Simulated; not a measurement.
**CH₆FNSi₂: inputs that go wrong**

Aim: try 3 inputs for CH₆FNSi₂ as typed, read how each ends, and find what has to change.

Computed with an electronic-structure code, Gaussian basis. Level: the settings change from run to run.

## 1. The molecule

An earlier PBE0-D4 in a triple-zeta def2 set relaxation fixed the geometry.

SMILES `F[SiH]1C[SiH2]N1`, 11 atoms, charge 0, spin multiplicity 1.

Atoms are counted from 1 here; the program's logs count them from 0.

Bond lengths: F1–Si2 1.600 Å, Si2–C3 1.870 Å, Si2–N5 1.713 Å, Si2–H6 1.482 Å, C3–Si4 1.885 Å, C3–H7 1.090 Å, C3–H8 1.090 Å, Si4–N5 1.740 Å, Si4–H9 1.488 Å, Si4–H10 1.489 Å, N5–H11 1.005 Å. Angles: F1–Si2–C3 113.8°, F1–Si2–N5 113.9°, F1–Si2–H6 104.4°, C3–Si2–N5 90.0°, C3–Si2–H6 119.2°, N5–Si2–H6 115.8°, Si2–C3–Si4 85.8°, Si2–C3–H7 115.5°, Si2–C3–H8 114.5°, Si4–C3–H7 114.9°, Si4–C3–H8 115.5°, H7–C3–H8 109.2°, C3–Si4–N5 88.7°, C3–Si4–H9 115.0°, C3–Si4–H10 116.0°, N5–Si4–H9 114.1°, N5–Si4–H10 114.6°, H9–Si4–H10 107.8° and more.

Geometry (Å):

```mol
CH6FNSi2
  3D, bonds by distance, orders not assigned

 11 11  0  0  0  0  0  0  0  0999 V2000
    0.1643    2.0106    1.5368 F   0  0
    0.3323    1.2126    0.1603 Si  0  0
    1.0468   -0.5034    0.3660 C   0  0
   -0.6085   -1.1220   -0.2913 Si  0  0
   -1.1254    0.5334   -0.4312 N   0  0
    1.0095    2.1731   -0.7425 H   0  0
    1.9060   -0.7326   -0.2650 H   0  0
    1.2740   -0.7781    1.3964 H   0  0
   -0.5374   -1.8474   -1.5890 H   0  0
   -1.4175   -1.9465    0.6477 H   0  0
   -1.9786    0.9433   -0.7676 H   0  0
  1  2  8  0
  2  3  8  0
  3  4  8  0
  4  5  8  0
  2  6  8  0
  3  7  8  0
  3  8  8  0
  4  9  8  0
  4 10  8  0
  5 11  8  0
  2  5  8  0
M  END
```

## 2. Input 1

in.yaml reads:

```yaml
crystal:
  periodic: [false, false, false]
  atoms:
    - {symbol: F, position_ang: [0.164280, 2.010615, 1.536835]}
    - {symbol: Si, position_ang: [0.332262, 1.212574, 0.160318]}
    - {symbol: C, position_ang: [1.046771, -0.503391, 0.365964]}
    - {symbol: Si, position_ang: [-0.608463, -1.122023, -0.291299]}
    - {symbol: N, position_ang: [-1.125436, 0.533430, -0.431188]}
    - {symbol: H, position_ang: [1.009486, 2.173094, -0.742496]}
    - {symbol: H, position_ang: [1.906046, -0.732636, -0.264991]}
    - {symbol: H, position_ang: [1.273988, -0.778117, 1.396438]}
    - {symbol: H, position_ang: [-0.537401, -1.847392, -1.589037]}
    - {symbol: H, position_ang: [-1.417459, -1.946496, 0.647690]}
    - {symbol: H, position_ang: [-1.978574, 0.943343, -0.767632]}
basis:
  gaussian: {orbitals: "6-31G*"}
hamiltonian: {xc: {name: CCSD(T)}, pseudopotentials: {relativity: none}}
output: {forces: true}
```

Command:

```sh
$ dft run in.yaml --threads 4 --pin off --events-out ev --progress --plain --max-ram 10444MiB
```

The program printed:

```text
Error: YAML parse error: error: line 17 column 19: hamiltonian.xc: no functional is named "CCSD(T)"; the names, which are not case-sensitive, are SVWN5, SPW92, PBE, PBE0, PBEsol, revPBE, revPBE0, RPBE, rPW86-PBE, HSE06, wPBEh, LC-wPBE, HISS, HF, BLYP, B3LYP, B3LYP5, BHLYP, CAM-B3LYP, r2SCAN, r2SCANh, r2SCAN0, r2SCAN50, B97, wB97, wB97X, wB97X-V, B97M-V, wB97M-V, B2PLYP, B2GP-PLYP, PBE0-DH, PBE-QIDH
  --> <input>:17:19
   |
15 | basis:
16 |   gaussian: {orbitals: "6-31G*"}
17 | hamiltonian: {xc: {name: CCSD(T)}, pseudopotentials: {relativity: none}}
   |                   ^ hamiltonian.xc: no functional is named "CCSD(T)"; the names, which are not case-sensitive, are SVWN5, SPW92, PBE, PBE0, PBEsol, revPBE, revPBE0, RPBE, rPW86-PBE, HSE06, wPBEh, LC-wPBE, HISS, HF, BLYP, B3LYP, B3LYP5, BHLYP, CAM-B3LYP, r2SCAN, r2SCANh, r2SCAN0, r2SCAN50, B97, wB97, wB97X, wB97X-V, B97M-V, wB97M-V, B2PLYP, B2GP-PLYP, PBE0-DH, PBE-QIDH
18 | output: {forces: true}
   |
```

It took 0.05 s on 4 threads of Arm Neoverse N1, shared host.

Diagnosis: Refused before any calculation. The method's name isn't one that the program takes here. To mend it, set xc to hf, put the coupled-cluster method under correlation, and drop any dispersion key.

## 3. Input 2

in.yaml reads:

```yaml
crystal:
  periodic: [false, false, false]
  atoms:
    - {symbol: F, position_ang: [0.138130, 2.023992, 1.423064]}
    - {symbol: Si, position_ang: [0.166866, 1.126005, 0.060405]}
    - {symbol: C, position_ang: [0.770939, -0.496613, 0.285461]}
    - {symbol: Si, position_ang: [-0.532230, -1.149064, -0.301284]}
    - {symbol: N, position_ang: [-1.174656, 0.514152, -0.453271]}
    - {symbol: H, position_ang: [1.062793, 2.074802, -0.673053]}
    - {symbol: H, position_ang: [1.999031, -0.764247, -0.299201]}
    - {symbol: H, position_ang: [1.221474, -0.761503, 1.154659]}
    - {symbol: H, position_ang: [-0.505399, -1.731128, -1.599981]}
    - {symbol: H, position_ang: [-1.496491, -2.157767, 0.774891]}
    - {symbol: H, position_ang: [-1.918227, 0.918494, -0.753798]}
basis:
  gaussian: {orbitals: STO-3G}
magnetization: {spin_polarized: true, initial_magnetization: 8}
hamiltonian: {xc: {name: PBEsol}, dispersion: d3bj}
output: {forces: true}
```

The command is unchanged.

The program printed, shortened:

```text
Functional definition: PBEsol
  name "PBEsol"
  cite "Perdew et al., Phys. Rev. Lett. 100, 136406 (2008) doi:10.1103/PhysRevLett.100.136406"
  cite "Perdew, Burke & Ernzerhof, Phys. Rev. Lett. 77, 3865 (1996) doi:10.1103/PhysRevLett.77.3865"
  parent pbesol
[...]
489 factors; integrals over basis functions are off by at most 3.7e-5 eV
[...]
mean field -20740.25771680 eV, -762.1904128406 hartree, gradient 3.4e-5 eV, S^2 20.003082; 6 other end points of the search recorded, 0 dependent functions left out
[...]
reference -20740.25774055 eV, -762.1904137135 hartree; 32, 24 occupied and 7, 15 virtual orbitals, 489 factors
Total energy: -20740.37088781 eV, -762.1945717987 hartree
Atom 0 at     0.138130     2.023992     1.423064 Å, force     0.894475     6.511795     9.996960 eV/Å
Atom 1 at     0.166866     1.126005     0.060405 Å, force     3.824128     5.127469    -0.876832 eV/Å
Atom 2 at     0.770939    -0.496613     0.285461 Å, force     0.225538     2.977662     2.406612 eV/Å
Atom 3 at    -0.532230    -1.149064    -0.301284 Å, force    -3.905105    -9.874405    -4.609368 eV/Å
Atom 4 at    -1.174656     0.514152    -0.453271 Å, force    -2.883094    -5.489685    -2.621668 eV/Å
Atom 5 at     1.062793     2.074802    -0.673053 Å, force     5.376510     2.854611    -3.271143 eV/Å
Atom 6 at     1.999031    -0.764247    -0.299201 Å, force     7.137070    -1.226022    -3.192428 eV/Å
Atom 7 at     1.221474    -0.761503     1.154659 Å, force     2.970134    -1.406617     3.811945 eV/Å
Atom 8 at    -0.505399    -1.731128    -1.599981 Å, force     0.887671    -0.157672    -3.131971 eV/Å
Atom 9 at    -1.496491    -2.157767     0.774891 Å, force    -4.496798    -4.713099     5.296856 eV/Å
Atom 10 at    -1.918227     0.918494    -0.753798 Å, force   -10.030529     5.395962    -3.808963 eV/Å
Dipole moment:    -0.264179     0.368896     0.078278 e Å
```

Wall time 3.7 s (4 threads of Arm Neoverse N1, shared host).

What is wrong: It ended without an error, which proves nothing about the input. The spin is set far too high for this molecule. Its coordinates are also moved off the relaxed structure (shortest distance 0.90 Å, against 1.00 Å), and have to be restored too. It asks for 8 unpaired electrons; the ground state has 0. Its energy belongs to an excited spin state, not the ground state. Fix: set initial_magnetization back to that of the ground state.

## 4. Input 3

in.yaml reads:

```yaml
crystal:
  periodic: [false, false, false]
  atoms:
    - {symbol: F, position_ang: [0.164280, 2.010615, 1.536835]}
    - {symbol: Si, position_ang: [0.332262, 1.212574, 0.160318]}
    - {symbol: C, position_ang: [1.046771, -0.503391, 0.365964]}
    - {symbol: Si, position_ang: [-0.608463, -1.122023, -0.291299]}
    - {symbol: N, position_ang: [-1.125436, 0.533430, -0.431188]}
    - {symbol: H, position_ang: [1.009486, 2.173094, -0.742496]}
    - {symbol: H, position_ang: [1.906046, -0.732636, -0.264991]}
    - {symbol: H, position_ang: [1.273988, -0.778117, 1.396438]}
    - {symbol: H, position_ang: [-0.537401, -1.847392, -1.589037]}
    - {symbol: H, position_ang: [-1.417459, -1.946496, 0.647690]}
    - {symbol: H, position_ang: [-1.978574, 0.943343, -0.767632]}
basis:
  gaussian: {orbitals: STO-3G, final_grid: {core_spheres: 1, valence_spheres: 1, degree: 5}}
hamiltonian: {xc: {name: r2SCAN}}
```

Launched as before.

The program printed:

```text
Functional definition: r2SCAN
  name "r2SCAN"
  cite "Furness, Kaplan, Ning, Perdew & Sun, J. Phys. Chem. Lett. 11, 8208 (2020) doi:10.1021/acs.jpclett.0c02405"
  cite "Furness, Kaplan, Ning, Perdew & Sun, J. Phys. Chem. Lett. 11, 9248 (2020) doi:10.1021/acs.jpclett.0c03077"
  parent r2scan
  parameter k0 = 0.174
  parameter k1 = 0.065
  parameter a1 = 4.9479
  exchange = r2scan_x(k0 = k0, k1 = k1, a1 = a1)
  correlation = r2scan_c
489 factors; integrals over basis functions are off by at most 3.6e-5 eV
mean field evaluation 1: about -20837.0302 eV, gradient 3.4e1 eV
mean field evaluation 2: about -20835.4533 eV, gradient 4.3e1 eV
mean field evaluation 4: about -20840.6967 eV, gradient 1.7e0 eV
mean field evaluation 8: about -20779.8711 eV, gradient 1.1e1 eV
mean field evaluation 16: about -20780.2720 eV, gradient 4.8e-5 eV
mean field -20780.27196839 eV, -763.6609094641 hartree, gradient 4.8e-5 eV, S^2 0.000000; 0 other end points of the search recorded, 0 dependent functions left out
reference -20780.27197257 eV, -763.6609096176 hartree; 28, 28 occupied and 11, 11 virtual orbitals, 489 factors
Total energy: -20780.27197257 eV, -763.6609096176 hartree
```

It took 0.75 s on 4 threads of Arm Neoverse N1, shared host.

Diagnosis: It ended without an error, which proves nothing about the input. The integration grid is far too coarse. The minimal basis stays a large error of its own. Its energy carries the error of the grid. To mend it, drop final_grid and take the default grid.

## 5. How the tries ended

```
input           level      ended                                                    cause    time
    1  CCSD(T)/6-31G*    refused  the method's name isn't one that the program takes here  0.05 s
    2   PBEsol/STO-3G  converged           the spin is set far too high for this molecule   3.7 s
    3   r2SCAN/STO-3G  converged                   the integration grid is far too coarse  0.75 s
```

1 refused, 2 converged. A refusal costs next to no computing time. The dangerous case is the input that converges on a wrong geometry, charge, spin, basis or grid: often only a look at the input shows it.
